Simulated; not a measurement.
# Li: from a guess to a relaxed structure, part 2 of 4

The task: take a trial cell of Li to zero force and stress, then test the end with a random kick.

DFT PBE, scalar-relativistic, plane waves, PAW. Earlier steps stand in the parts before.

## 4. Relaxation repeated from the relaxed cell

Input file input.yaml:

```yaml
crystal:
  lattice:
    - [6.1085066449, 0.0, 0.0086030085]
    - [0.0, 2.7347467536, 0.0]
    - [-0.0056296069, 0.0, 6.1126683239]
  atoms:
    - { symbol: Li, position: [0.8000023222, 0.0, 0.8999929592] }
    - { symbol: Li, position: [0.5999987989, 0.0, 0.2999953999] }
    - { symbol: Li, position: [0.0, 0.0, 0.5] }
    - { symbol: Li, position: [0.1999976778, 0.0, 0.1000070408] }
    - { symbol: Li, position: [0.4000012011, 0.0, 0.7000046001] }
basis:
  ecutwfc: 420
kpoints:
  mp_grid: { grid: [6, 14, 6] }
hamiltonian:
  xc: pbe
scf:
  occupations: { method: gaussian, width: 0.1 }
output:
  forces: true
  stress: true
  eigenvalues: true
  write_density: true
  write_potential: true
  elf: true
  volumetric_format: npy
relax:
  adjacent_minimum: "off"
  f_tol: 0.01
  max_steps: 80
  cell: { stress_tol: 0.05 }
```

Run with:

```console
$ dft run input.yaml --threads 1 --pin off --max-ram 2560MiB --backend cpu --events-out ev --progress --plain --runs-dir out
```

The program printed (excerpt; [...] marks lines left out):

```text
Warning: the atoms were moved onto the symmetric positions of the space group found under crystal.symmetry.tolerance 1.0e-5 (fractional; no operation is sought that the atoms, as they stand in a round, miss by more than twice it, and no atom is moved by as much as it), and the run uses [...]
Warning: RAYON_NUM_THREADS=1 ignored (pool sized by the plan → 1); use --threads N
[...]
Pseudopotentials: kind: paw
Pseudopotential: Li, paw, valence charge 3, recommended cutoff 420 eV (normal), Li.paw
Functional definition: PBE
[...]
Crystal: 5 atoms, lattice volume = 102.114 Å³
[...]
--- Relaxed structure (1 steps of the walk, 1 accepted, 1 SCFs on fresh bases) ---
  F+E_penalty+E_count = -1022.83925566 eV   max|allowed force component| = 2.095e-29 eV/Å   (the final SCF, on the basis selected at the relaxed cell)
  cell:  # Å, volume = 102.1136 Å³
    - [6.1085066449, 0.0, 0.0086030085]
    - [0.0, 2.7347467536, 0.0]
    - [-0.0056296069, 0.0, 6.1126683239]
  atoms:
    - { symbol: Li, position: [0.7999999999999999, 0.0, 0.8999999999999999] }
    - { symbol: Li, position: [0.6000000000000001, 0.0, 0.29999999999999993] }
    - { symbol: Li, position: [0.0, 0.0, 0.49999999999999994] }
    - { symbol: Li, position: [0.2, 0.0, 0.1] }
    - { symbol: Li, position: [0.39999999999999997, 0.0, 0.7] }
```

Wall time 22 s (1 thread of Arm Neoverse V2, shared host); peak memory 0.47 GiB.

Step by step:

| step | E - E(step 1) (eV/cell) | largest force component (eV/Å) | pressure (GPa) | volume (Å³) |
| --- | --- | --- | --- | --- |
| 1 | 0.0000 | 0.0000 | -0.02 | 102.11 |
| 2 | 0.0000 | 0.0000 | -0.02 | 102.11 |

Step 1 is the start. Step 2 repeats the geometry before it on a plane-wave basis chosen anew for that cell, so its energy need not be comparable with the rows above.

|  | before | after | change |
| --- | --- | --- | --- |
| a (Å) | 6.109 | 6.109 | 0.0 % |
| b (Å) | 2.735 | 2.735 | 0.0 % |
| c (Å) | 6.113 | 6.113 | 0.0 % |
| volume (Å³/atom) | 20.42 | 20.42 | 0.0 % |
| shortest distance (Å) | 2.733 | 2.733 | 0.0 % |
| space group (0.01 Å) | Pm-3m | Pm-3m | same |

Forces and stress were held to the start's 20 operations: a distortion of lower symmetry was not tested.

Density in a lattice plane of the grid's cell (edges 6.11 and 6.11 Å, at 0.000 of the third edge), which holds Li.

Values in e/Å³, 12 rows by 12 columns:
```
0.05 0.05 0.05 0.05 0.05 0.05 0.05 0.05 0.07 3.82 5.71 0.14
0.05 0.05 0.05 0.05 0.06 0.08 0.05 0.05 0.06 1.05 1.65 0.07
0.05 0.05 0.05 0.06 1.15 4.10 0.22 0.05 0.05 0.05 0.06 0.05
0.05 0.05 0.05 0.06 1.75 6.01 0.33 0.05 0.05 0.05 0.05 0.05
1.01 0.13 0.05 0.05 0.08 0.13 0.06 0.05 0.05 0.05 0.05 0.13
8.78 1.16 0.05 0.05 0.05 0.05 0.05 0.05 0.05 0.05 0.05 1.16
1.01 0.13 0.05 0.05 0.05 0.05 0.06 0.13 0.08 0.05 0.05 0.13
0.05 0.05 0.05 0.05 0.05 0.05 0.33 6.01 1.75 0.06 0.05 0.05
0.05 0.05 0.06 0.05 0.05 0.05 0.22 4.10 1.15 0.06 0.05 0.05
0.05 0.07 1.65 1.05 0.06 0.05 0.05 0.08 0.06 0.05 0.05 0.05
0.05 0.14 5.71 3.82 0.07 0.05 0.05 0.05 0.05 0.05 0.05 0.05
0.05 0.06 0.19 0.13 0.05 0.05 0.05 0.05 0.05 0.13 0.19 0.06
```
Columns run along the first of these edges and rows up along the second, over one cell in 12 and 12 even steps from the bottom left corner. Atoms in the plane (fractional): Li at (0.80, 0.90), Li at (0.60, 0.30), Li at (0.00, 0.50), Li at (0.20, 0.10), Li at (0.40, 0.70).

ELF in the same plane.

Ten even steps from ' ' (0.02) to '@' (0.99):
```
----::..      ..::==++******++::  ..##@@%%--    
--++++==--------------==++++==..  --@@@@@@##    
==******++++--..        ..----..  ..##@@%%--    
++********==..    ....    ..--::      ::..    ::
++******++--    ++%%@@**..  ..----..        ::==
----==++++::    ##@@@@%%::  ..==++==----::------
    ..::--::    ==@@@@**    ::++******++==::    
::..    ::--..    ::::    ..==++******++::    ..
@@%%::  ..----::        ..--==++******==..  ::%%
@@@@==    --++++==--------------==++++--    ==@@
@@%%::  ..==******++==--..        ::----..  ::%%
::..    ::++******++==..    ::::    ..--::    ..
      ::==++******++::    **@@@@==    ::--::..  
--------::----==++==..  ::%%@@@@##    ::++++==--
++==::        ..----..  ..**@@%%++    --++******
++::    ..::      ::--..    ....    ..==********
==    --%%@@##..  ..----..        ..--++++******
--    ##@@@@@@--  ..==++++==--------------==++++
--    --%%@@##..  ::++******++==::..      ..::--
--..      ..      --++******++--      ..      ..
```
Columns run along the first of these edges and rows up along the second, over one cell in 24 and 20 even steps from the bottom left corner. Atoms in the plane (fractional): Li at (0.80, 0.90), Li at (0.60, 0.30), Li at (0.00, 0.50), Li at (0.20, 0.10), Li at (0.40, 0.70).

Both are smooth fields of the valence electrons: close to the nuclei they are not physical.

The highest ELF values outside the cores: 0.72 between the atoms, 2.3 Å from Li.

## 5. Changing settings: ecutrho_ratio 8

Changes to input.yaml since step 4:

```diff
@@ -13,2 +13,3 @@
   ecutwfc: 420
+  ecutrho_ratio: 8
 kpoints:
@@ -21,8 +22,4 @@
   forces: true
+  eigenvalues: true
   stress: true
-  eigenvalues: true
-  write_density: true
-  write_potential: true
-  elf: true
-  volumetric_format: npy
 relax:
```

Run with:

```console
$ dft run input.yaml --threads 1 --pin off --max-ram 2560MiB --backend cpu --events-out ev --progress --plain --runs-dir out
```

The program printed (excerpt; [...] marks lines left out):

```text
Warning: the atoms were moved onto the symmetric positions of the space group found under crystal.symmetry.tolerance 1.0e-5 (fractional; no operation is sought that the atoms, as they stand in a round, miss by more than twice it, and no atom is moved by as much as it), and the run uses [...]
Warning: RAYON_NUM_THREADS=1 ignored (pool sized by the plan → 1); use --threads N
[...]
[... 3 set-up lines as earlier in the session ...]
[...]
Crystal: 5 atoms, lattice volume = 102.114 Å³
[...]
--- Relaxed structure (1 steps of the walk, 1 accepted, 1 SCFs on fresh bases) ---
  F+E_penalty+E_count = -1022.83925155 eV   max|allowed force component| = 6.210e-29 eV/Å   (the final SCF, on the basis selected at the relaxed cell)
  cell:  # Å, volume = 102.1136 Å³
    - [6.1085066449, 0.0, 0.0086030085]
    - [0.0, 2.7347467536, 0.0]
    - [-0.0056296069, 0.0, 6.1126683239]
  atoms:
    - { symbol: Li, position: [0.7999999999999999, 0.0, 0.8999999999999999] }
    - { symbol: Li, position: [0.6000000000000001, 0.0, 0.29999999999999993] }
    - { symbol: Li, position: [0.0, 0.0, 0.49999999999999994] }
    - { symbol: Li, position: [0.2, 0.0, 0.1] }
    - { symbol: Li, position: [0.39999999999999997, 0.0, 0.7] }
```

It took 19 s on 1 thread of Arm Neoverse V2, shared host; peak memory 0.5 GiB.

| run | ending | energy change | pressure (GPa) | gap (eV) | force (eV/Å) | cycles | time |
| --- | --- | --- | --- | --- | --- | --- | --- |
| step 4 | converged | 0 | 0.0 | 0.00 | 0.00 | - | 22 s |
| variant | converged | 0.0 meV/atom | 0.0 | 0.00 | 0.00 | - | 19 s |

Changing the numerical grids leaves the energy as it was (0.0 meV/atom).

## 6. Kick test: the unmoved cell on a coarse mesh

Input file input.yaml:

```yaml
crystal:
  lattice:
    - [0.0, 5.4694935072, 0.0]
    - [-6.1085066449, 0.0, -0.0086030085]
    - [-0.0056296069, 0.0, 6.1126683239]
  atoms:
    - { symbol: Li, position: [0.0, 0.2, 0.9] }
    - { symbol: Li, position: [0.5, 0.2, 0.9] }
    - { symbol: Li, position: [0.0, 0.4, 0.3] }
    - { symbol: Li, position: [0.5, 0.4, 0.3] }
    - { symbol: Li, position: [0.0, 1.0, 0.5] }
    - { symbol: Li, position: [0.5, 1.0, 0.5] }
    - { symbol: Li, position: [0.0, 0.8, 0.1] }
    - { symbol: Li, position: [0.5, 0.8, 0.1] }
    - { symbol: Li, position: [0.0, 0.6, 0.7] }
    - { symbol: Li, position: [0.5, 0.6, 0.7] }
basis:
  ecutwfc: 420
kpoints:
  mp_grid: { grid: [4, 4, 4] }
hamiltonian:
  xc: pbe
scf:
  occupations: { method: gaussian, width: 0.2 }
  lower_state_search: "off"
output:
  forces: true
  stress: true
  eigenvalues: true
```

Run with:

```console
$ dft run input.yaml --threads 1 --pin off --max-ram 2560MiB --backend cpu --events-out ev --progress --plain --runs-dir out
```

The program printed (excerpt; [...] marks lines left out):

```text
Warning: RAYON_NUM_THREADS=1 ignored (pool sized by the plan → 1); use --threads N
[...]
[... 3 set-up lines as earlier in the session ...]
[...]
Crystal: 10 atoms, lattice volume = 204.227 Å³
Basis set: ecut = 420 eV, 3963 PW (Γ), exchange–correlation on 80×90×90 points (8 copies of the dense FFT grid, shifted against one another)
[...]
  atom   5  Li     0.00000000     0.00000000     0.00000000
  atom   6  Li     0.00000000    -0.00000000     0.00000000
  atom   7  Li    -0.00000000    -0.00000000     0.00000000
  atom   8  Li    -0.00000000    -0.00000000    -0.00000000
[...]
--- Stress (GPa, compression-positive) ---
        0.067866      -0.000000       0.005729
       -0.000000      -0.288424       0.000000
        0.005729       0.000000       0.075749
  P = ⅓ Tr σ = -0.0483 GPa (-0.483 kbar)
--- Band table (eV; the first three rows and the last of 30) ---
[... band rows left out ...]
[...]
```

It took 5.7 s on 1 thread of Arm Neoverse V2, shared host; peak memory 0.41 GiB.

The cell holds 10 atoms, 2 times the relaxed one.

(Continued in part 3 of 4.)
